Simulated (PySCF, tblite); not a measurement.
# C12H12Ge: geometry, infrared bands, NMR shifts, spin-spin couplings and electronic excitations

What infrared bands, NMR shifts, spin-spin couplings and electronic excitations should C12H12Ge (`c1cc[c]([GeH2][c]2ccccc2)cc1`) show?

The runs use tblite 0.8.0 and PySCF 2.14.0, with density-fitted response routines of our own; the level of theory stands in each step. All values are computed, except where a source is named. Atoms count from 0, in the outputs and in this text.

### 1 Starting geometry

25 atoms, charge 0, multiplicity 1; geometry from: force field or distance geometry start.

Bonds of the start (Å): C0–C1 1.38, C1–C2 1.42, C2–C3 1.38, C3–Ge4 1.92, Ge4–C5 1.89, C5–C6 1.40, C6–C7 1.37, C7–C8 1.38, C8–C9 1.40, C9–C10 1.40, C3–C11 1.40, C11–C12 1.40, C12–C0 1.37, C10–C5 1.37, C0–H13 1.08, C1–H14 1.10, C2–H15 1.08, Ge4–H16 1.54, Ge4–H17 1.57, C6–H18 1.10, C7–H19 1.09, C8–H20 1.07, C9–H21 1.10, C10–H22 1.06, C11–H23 1.07, C12–H24 1.08.

### 2 Relaxing the molecule with GFN2-xTB

What the job is given:

```
{"job": {"kind": "relax", "xc": "GFN2-xTB", "basis": "xTB"}, "charge": 0, "multiplicity": 1}
C     -4.040000     0.847100     0.324400
C     -2.916800     1.426200     0.882900
C     -1.681200     0.734500     0.901700
C     -1.594500    -0.513000     0.329700
Ge     0.030000    -1.534600     0.305300
C      1.577400    -0.487000     0.029800
C      2.816800    -1.074800     0.302300
C      4.002400    -0.401800     0.150800
C      4.018300     0.902600    -0.298100
C      2.797900     1.520500    -0.575400
C      1.607300     0.808300    -0.409000
C     -2.735000    -1.107000    -0.233100
C     -3.942600    -0.404700    -0.219800
H     -4.997600     1.336900     0.296800
H     -3.004700     2.421600     1.332300
H     -0.813700     1.190300     1.353700
H      0.123000    -2.455500     1.535900
H     -0.082400    -2.489500    -0.934900
H      2.879500    -2.109500     0.668000
H      4.967800    -0.865500     0.366100
H      4.962200     1.397500    -0.404400
H      2.764800     2.562400    -0.934000
H      0.703600     1.323300    -0.620200
H     -2.683000    -2.080600    -0.672300
H     -4.770600    -0.923600    -0.690700
```

The run is started by

```console
OMP_NUM_THREADS=2 python probes_run.py task.json out
```

This one command runs all jobs of the session in turn.

**Question.** This job is followed by: GFN2-xTB harmonic vibrations, gas phase; PBE0-D3(BJ)/def2-SVP geometry optimisation, gas phase; GIAO PBE0/pcSseg-1 NMR shielding, non-relativistic, gas phase; B3LYP/pcJ-1 Ge:pcSseg-1 indirect spin-spin coupling, non-relativistic, gas phase; TDDFT wB97X-D/def2-SVPD, vertical, gas phase, core orbitals frozen in the response; GIAO WP04/pcSseg-1 NMR shielding, non-relativistic, gas phase. What will the session give for the following? strongest single infrared mode (GFN2-xTB); zero-point energy (GFN2-xTB); point group; rotational constants (main isotopes); 13C shifts against TMS (PBE0/pcSseg-1, means over atoms taken as alike); 1H shifts against TMS (PBE0/pcSseg-1, means over atoms taken as alike); 73Ge shifts against GeMe4 (PBE0/pcSseg-1); potential on the surface of density 0.002 e/bohr³, 1st and 99th percentile; largest coupling of the table (B3LYP/pcSseg-1+pcJ-1); lowest singlet (wB97X-D/def2-SVPD); brightest single state of those computed; lowest triplet; range of the shift of Ge4.

The runs gave:

```
                                                                  quantity                                            value
                                 strongest single infrared mode (GFN2-xTB)                            1977 cm⁻¹, 489 km/mol
                                              zero-point energy (GFN2-xTB)                                   118.8 kcal/mol
                                                               point group                                               C1
                                      rotational constants (main isotopes)                             1.26, 0.36, 0.31 GHz
   13C shifts against TMS (PBE0/pcSseg-1, means over atoms taken as alike)                   141.8, 139.7, 135.1, 133.8 ppm
    1H shifts against TMS (PBE0/pcSseg-1, means over atoms taken as alike)                       7.66, 7.51, 7.48, 5.15 ppm
                                 73Ge shifts against GeMe4 (PBE0/pcSseg-1)                                         -131 ppm
                                  measured, and computed on the same scale                             Ge4 δ -108, -131 ppm
potential on the surface of density 0.002 e/bohr³, 1st and 99th percentile                               -0.71 V and 0.86 V
                      largest coupling of the table (B3LYP/pcSseg-1+pcJ-1)  1J(C,H) C2–H15, 167.5 Hz (mean over like pairs)
                                        lowest singlet (wB97X-D/def2-SVPD)                      5.38 eV (230 nm), f = 0.002
                                  brightest single state of those computed                      state 7, 6.76 eV, f = 1.357
                                                            lowest triplet                                          4.15 eV
                                                 range of the shift of Ge4                                 -134 to -131 ppm
```

In words: No mode is imaginary among the 69: a minimum at this level. The strongest single mode, at 1977 cm⁻¹, moves mainly H17 and H16. Unscaled tight-binding wavenumbers are off by several per cent, some by more. Its intensities can rank the bands wrongly. The start of the PBE0/def2-SVP relaxation was shaken at random by about 0.01 Å, so part of the energy gained, and of the first lengths quoted, undoes that. Over 5 steps the energy fell by 0.338 eV; of the close pairs, Ge4–H17 changed most, 1.489 to 1.543 Å (PBE0/def2-SVP). No frequency check was run at this level, so the end point may be a saddle. Vibration, temperature and solvent are missing from the calculation, and it holds one conformer, so part of the miss against the measured shifts is not the functional's. NICS(1)zz of -28 ppm above the planar ring from C0 marks a diatropic (aromatic) ring current. NICS(1)zz of -28 ppm above the planar ring from C5 marks a diatropic (aromatic) ring current. At PBE0/pcSseg-1, counted by nearest atom on the grid, the HOMO lies on C5, C8 about 15 % each; C0, C3 about 10 % each, the LUMO on C0, C3 about 17 % each; C2, C12 about 10 % each. In the run at B3LYP/pcSseg-1+pcJ-1, the largest coupling of the table is C2–H15 (mean over like pairs), 167.5 Hz, of which the Fermi-contact term gives 166.3 Hz. Couplings across rotatable bonds belong to this one conformer; where others are populated, the observed values are averages. The first singlet state (HOMO−1→LUMO+1 0.25, HOMO→LUMO+2 0.21) lies at 5.38 eV and is weak; of the 10 states computed, the strongest absorption comes from state 7 at 6.76 eV. The lowest triplet lies 1.24 eV below the lowest singlet (triplets in Tamm-Dancoff, singlets in full TDDFT). Spin-orbit coupling is left out, which matters for shieldings and couplings at and beside the heavy atoms. The conformer search found further structures of the same energy, which may be mirror or relabelled copies of this one.

**Sources of the measured values.**

U. Herzog, Habilitationsschrift, TU Bergakademie Freiberg, 2002/2003 reports, for a solution: 73Ge shift of Ge4 in C6D6 against GeMe4 -108.5 ppm.

Timing: 7 timed runs behind this (inputs of 25 atoms), on 2 threads of AMD EPYC 9R45. Among them: WP04/pcSseg-1 NMR shielding in PySCF, 40 s; PBE0/pcSseg-1 NMR shielding in PySCF, 57 s; TDDFT wB97X-D/def2-SVPD in PySCF, 1.8 min; PBE0-D3(BJ)/def2-SVP geometry optimisation in PySCF, 1.9 min. The times give a sense of scale, and aren't a controlled comparison. The hosts were shared with other jobs.
